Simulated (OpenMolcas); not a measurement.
# Pt⁶⁺ among point charges: CASSCF and CASPT2 levels and susceptibility, part 2 of 2

Aim: the splitting of the states of Pt⁶⁺ in the field of 6 point charges, its lowest levels with spin-orbit coupling and its magnetic susceptibility.

OpenMolcas 26.06; ANO-RCC-VDZP, DKH2, active space 4 electrons in 5 orbitals (5d), orbitals: per spin and parity. Surroundings: 6 point charges of -1.2 e arranged as a tetragonal octahedron (D4h), 2.11 Å from the ion, with the axial distance 2.194 Å. The steps go on from the part before.

### 7 CASPT2: IPEA 0.25, imaginary shift 0.1 (closed shells correlated: 5s 5p)

a.inp reads:

```
>>> COPY JOB001 $Project.JobIph
&CASPT2
Multistate=5 1 2 3 4 5
NoMult
Frozen=14 16
IPEA=0.25
Imaginary=0.1
MaxIter=60
WThr=0.0 0.3 0.05
PrWF=0.5
NoMix
>>> COPY JOB002 $Project.JobIph
&CASPT2
Multistate=45 1 2 3 4 5 6 7 8 9 10 11 12 13 14 15 16 17 18 19 20 21 22
23 24 25 26 27 28 29 30 31 32 33 34 35 36 37 38 39 40 41 42 43 44 45
NoMult
Frozen=14 16
IPEA=0.25
Imaginary=0.1
MaxIter=60
WThr=0.0 0.3 0.05
PrWF=0.5
NoMix
>>> COPY JOB003 $Project.JobIph
&CASPT2
Multistate=50 1 2 3 4 5 6 7 8 9 10 11 12 13 14 15 16 17 18 19 20 21 22
23 24 25 26 27 28 29 30 31 32 33 34 35 36 37 38 39 40 41 42 43 44 45 46
47 48 49 50
NoMult
Frozen=14 16
IPEA=0.25
Imaginary=0.1
MaxIter=60
WThr=0.0 0.3 0.05
PrWF=0.5
NoMix
```

The run is started by

```bash
$ OMP_NUM_THREADS=1 MOLCAS_MEM=1689 MOLCAS_PROJECT=a pymolcas a.inp > a.log
```

The program printed:

```text
Orbital specifications:
      -----------------------

      Symmetry species                           1   2
                                                ag  au
      Frozen orbitals                           14  16
      Inactive orbitals                          1   3
      Active orbitals                            5   0
      Secondary orbitals                         7  13
      Deleted orbitals                           0   0
      Number of basis functions                 27  32
Type of calculation                        SS-CASPT2
      Fock operator                              state-specific
      IPEA shift                                 0.25
      Real shift                                 0.00
      Imaginary shift                            0.10
      The input orbitals will be transformed to quasi-canonical
Reference energy:      -18398.2105445854
      E2 (Non-variational):      -0.1543513246
      Shift correction:          -0.0000521932
      E2 (Variational):          -0.1544035178
      Total energy:          -18398.3649481032
      Residual norm:              0.0000005721
      Reference weight:           0.97313
      Contributions to the CASPT2 correlation energy
      Active & Virtual Only:         -0.0204276973
      One Inactive Excited:          -0.0780673484
      Two Inactive Excited:          -0.0558562789
Reference energy:      -18398.2052646373
      E2 (Non-variational):      -0.1543021600
      Shift correction:          -0.0000521457
      E2 (Variational):          -0.1543543058
      Total energy:          -18398.3596189431
      Residual norm:              0.0000005610
      Reference weight:           0.97315
      Contributions to the CASPT2 correlation energy
      Active & Virtual Only:         -0.0204054317
      One Inactive Excited:          -0.0780395217
      Two Inactive Excited:          -0.0558572066
::    CASPT2 Root  1     Total energy: -18398.36494810
::    CASPT2 Root  2     Total energy: -18398.35961894
::    CASPT2 Root  3     Total energy: -18398.35171466
::    CASPT2 Root  4     Total energy: -18398.34887589
::    CASPT2 Root  5     Total energy: -18398.34887589
Orbital specifications:
      -----------------------

      Symmetry species                           1   2
                                                ag  au
      Frozen orbitals                           14  16
      Inactive orbitals                          1   3
      Active orbitals                            5   0
      Secondary orbitals                         7  13
      Deleted orbitals                           0   0
      Number of basis functions                 27  32
Type of calculation                        SS-CASPT2
      Fock operator                              state-specific
      IPEA shift                                 0.25
      Real shift                                 0.00
      Imaginary shift                            0.10
      The input orbitals will be transformed to quasi-canonical
Reference energy:      -18398.1175406457
      E2 (Non-variational):      -0.1566200193
      Shift correction:          -0.0000551720
      E2 (Variational):          -0.1566751914
      Total energy:          -18398.2742158370
      Residual norm:              0.0000002324
      Reference weight:           0.97257
      Contributions to the CASPT2 correlation energy
      Active & Virtual Only:         -0.0207339871
      One Inactive Excited:          -0.0818456414
      Two Inactive Excited:          -0.0540403908
Reference energy:      -18398.1175406457
      E2 (Non-variational):      -0.1566200235
      Shift correction:          -0.0000551721
      E2 (Variational):          -0.1566751956
      Total energy:          -18398.2742158413
      Residual norm:              0.0000002324
      Reference weight:           0.97257
      Contributions to the CASPT2 correlation energy
      Active & Virtual Only:         -0.0207339955
      One Inactive Excited:          -0.0818456373
      Two Inactive Excited:          -0.0540403908
::    CASPT2 Root  1     Total energy: -18398.27421584
::    CASPT2 Root  2     Total energy: -18398.27421584
::    CASPT2 Root  3     Total energy: -18398.27319666
::    CASPT2 Root  4     Total energy: -18398.26948743
::    CASPT2 Root  5     Total energy: -18398.26759780
::    CASPT2 Root  6     Total energy: -18398.26401340
::    CASPT2 Root  7     Total energy: -18398.26401339
::    CASPT2 Root  8     Total energy: -18398.26594845
::    CASPT2 Root  9     Total energy: -18398.26294615
::    CASPT2 Root 10     Total energy: -18398.26466363
::    CASPT2 Root 11     Total energy: -18398.26466364
::    CASPT2 Root 12     Total energy: -18398.25991227
::    CASPT2 Root 13     Total energy: -18398.25667706
::    CASPT2 Root 14     Total energy: -18398.25576847
::    CASPT2 Root 15     Total energy: -18398.25576846
::    CASPT2 Root 16     Total energy: -18398.25383956
::    CASPT2 Root 17     Total energy: -18398.25193564
::    CASPT2 Root 18     Total energy: -18398.25193564
::    CASPT2 Root 19     Total energy: -18398.25221975
::    CASPT2 Root 20     Total energy: -18398.24606662
::    CASPT2 Root 21     Total energy: -18398.24562933
::    CASPT2 Root 22     Total energy: -18398.24562933
::    CASPT2 Root 23     Total energy: -18398.24531848
::    CASPT2 Root 24     Total energy: -18398.24333443
::    CASPT2 Root 25     Total energy: -18398.24172892
::    CASPT2 Root 26     Total energy: -18398.24055119
::    CASPT2 Root 27     Total energy: -18398.24055117
::    CASPT2 Root 28     Total energy: -18398.23575020
::    CASPT2 Root 29     Total energy: -18398.23560778
::    CASPT2 Root 30     Total energy: -18398.23560778
Orbital specifications:
      -----------------------

      Symmetry species                           1   2
                                                ag  au
      Frozen orbitals                           14  16
      Inactive orbitals                          1   3
      Active orbitals                            5   0
      Secondary orbitals                         7  13
      Deleted orbitals                           0   0
      Number of basis functions                 27  32
Type of calculation                        SS-CASPT2
      Fock operator                              state-specific
      IPEA shift                                 0.25
      Real shift                                 0.00
      Imaginary shift                            0.10
      The input orbitals will be transformed to quasi-canonical
Reference energy:      -18398.0705412272
      E2 (Non-variational):      -0.1581555398
      Shift correction:          -0.0000559134
      E2 (Variational):          -0.1582114532
      Total energy:          -18398.2287526803
      Residual norm:              0.0000001764
      Reference weight:           0.97207
      Contributions to the CASPT2 correlation energy
      Active & Virtual Only:         -0.0194722111
      One Inactive Excited:          -0.0874922393
      Two Inactive Excited:          -0.0511910895
Reference energy:      -18398.0702966891
      E2 (Non-variational):      -0.1590897101
      Shift correction:          -0.0000556998
      E2 (Variational):          -0.1591454099
      Total energy:          -18398.2294420990
      Residual norm:              0.0000001755
      Reference weight:           0.97200
      Contributions to the CASPT2 correlation energy
      Active & Virtual Only:         -0.0202365194
      One Inactive Excited:          -0.0861866136
      Two Inactive Excited:          -0.0526665771
::    CASPT2 Root  1     Total energy: -18398.22875268
::    CASPT2 Root  2     Total energy: -18398.22944210
::    CASPT2 Root  3     Total energy: -18398.22944210
::    CASPT2 Root  4     Total energy: -18398.22762237
::    CASPT2 Root  5     Total energy: -18398.22703486
::    CASPT2 Root  6     Total energy: -18398.22155831
::    CASPT2 Root  7     Total energy: -18398.22359119
::    CASPT2 Root  8     Total energy: -18398.22359119
::    CASPT2 Root  9     Total energy: -18398.22127051
::    CASPT2 Root 10     Total energy: -18398.22099146
::    CASPT2 Root 11     Total energy: -18398.22017694
::    CASPT2 Root 12     Total energy: -18398.21868056
::    CASPT2 Root 13     Total energy: -18398.21868056
::    CASPT2 Root 14     Total energy: -18398.21188529
::    CASPT2 Root 15     Total energy: -18398.21070579
::    CASPT2 Root 16     Total energy: -18398.21070579
::    CASPT2 Root 17     Total energy: -18398.21151342
::    CASPT2 Root 18     Total energy: -18398.21005769
::    CASPT2 Root 19     Total energy: -18398.19893526
::    CASPT2 Root 20     Total energy: -18398.19820840
::    CASPT2 Root 21     Total energy: -18398.19820840
::    CASPT2 Root 22     Total energy: -18398.20250398
::    CASPT2 Root 23     Total energy: -18398.19407911
::    CASPT2 Root 24     Total energy: -18398.19246074
::    CASPT2 Root 25     Total energy: -18398.18667645
::    CASPT2 Root 26     Total energy: -18398.17981699
::    CASPT2 Root 27     Total energy: -18398.17981699
::    CASPT2 Root 28     Total energy: -18398.17862027
::    CASPT2 Root 29     Total energy: -18398.16455676
::    CASPT2 Root 30     Total energy: -18398.16299018
```

This run took 6.5 s in all on 1 thread of Arm Neoverse V2, shared host.

SS-CASPT2: lowest energy less the reference's lowest, -0.1544 hartree; reference weights 0.964 to 0.973.

States without spin-orbit coupling:

```csv
state,degeneracy,E (cm-1),free-ion L (%)
5B1,1,0,D (100)
5A1,1,1170,D (100)
5B2,1,2904,D (100)
5E,2,3527,D (100)
3E,2,19913,H (78)
3A2,1,20137,H (82)
3B1,1,20951,H (96)
3A1,1,21366,H (98)
3A2,1,21728,H (56)
3E,2,22010,H (59)
3E,2,22153,H (78)
3B2,1,22387,H (85)
3B1,1,23053,F (99)
3A2,1,23763,H (45)
3E,2,23962,H (48)
3B2,1,24386,F (75)
3A1,1,24741,G (99)
3E,2,24803,F (72)
3B1,1,26091,G (92)
3E,2,26187,G (72)
3A1,1,26256,G (98)
3A2,1,26691,G (61)
3A2,1,27043,F (42)
3E,2,27302,P (37)
```

With spin-orbit coupling:

```
E (cm-1)  Degeneracy  Label  2S+1               g
       0           1     A1     5                
    7560           1     A2     5                
    8080           2      E     5  0.00 0.00 2.79
   13470           1     A1     5                
   13550           1     B1     5                
   14100           2      E     5  0.00 0.00 1.98
   14560           1     B2     5                
   17320           1     B1     5                
   18270           2      E     5  0.00 0.00 3.45
   18390           1     B2     5                
   19010           2      E     5  0.00 0.00 0.24
   19020           1     A2     5                
   20320           1     A1     5                
   20480           1     A2     5                
   20670           1     B2     5                
   20690           1     B1     5                
   20710           1     A1     5                
   20750           2      E     5  0.00 0.00 0.33
   20850           2      E     5  0.00 0.00 6.36
   27790           1     A1     3                
   30060           2      E     3  0.00 0.00 5.12
   30160           1     B2     3                
   30430           1     A1     3                
   30480           1     B1     3
```

Powder χT (cm³ K/mol): 0.00 at 2 K, 0.00 at 5 K, 0.00 at 10 K, 0.00 at 20 K, 0.00 at 50 K, 0.01 at 100 K, 0.01 at 150 K, 0.02 at 200 K, 0.02 at 250 K, 0.03 at 300 K.

### 8 The methods side by side

A. CASSCF
B. SS-CASPT2, IPEA 0.25, imaginary shift 0.1 (closed shells correlated: 5s 5p)

```csv
method,ground state,first state of that spin (cm-1),first gap with spin-orbit (cm-1),χT at 300 K
A,5B1,5A1 1159,7158.8,0.03
B,5B1,5A1 1170,7564.9,0.03
```

### 9 Results

The summary covers parts 1 to 2.

| quantity | value |
| --- | --- |
| method | SS-CASPT2, IPEA 0.25, imaginary shift 0.1 (closed shells correlated: 5s 5p) |
| spin-free ground state | 5B1, 1-fold in its orbital part |
| first state of the same spin within the active space | 5A1 at 1170 cm⁻¹ |
| lowest level | 1-fold A1 |
| next level | 7564.9 cm⁻¹ |
| χT at 300 K | 0.03 cm³ K/mol |
| effective moment at 300 K | 0.48 μB |

Cost by method:

```csv
method,time of its own steps,time with the reference
A. CASSCF,21 s,21 s
"B. SS-CASPT2, IPEA 0.25, imaginary shift 0.1, +5s 5p",6.5 s,28 s
```

Times are of one thread on a shared host.

The spin-free ground state (5B1) comes to 100 % from free-ion D terms and keeps the highest spin of the shell. χT at 300 K is 0.03, against 3.01 cm³ K/mol for the spin alone, so spin-orbit coupling lowers it. An active space of the d shell alone favours high spin; real ions in strong fields can be low spin. The field of point charges can differ much from that of real complexes. With metal d orbitals alone active, the gaps between spin states are rough; where two lie within a few thousand cm-1, their order is open. This is an electrostatic model: the charges have no orbitals.
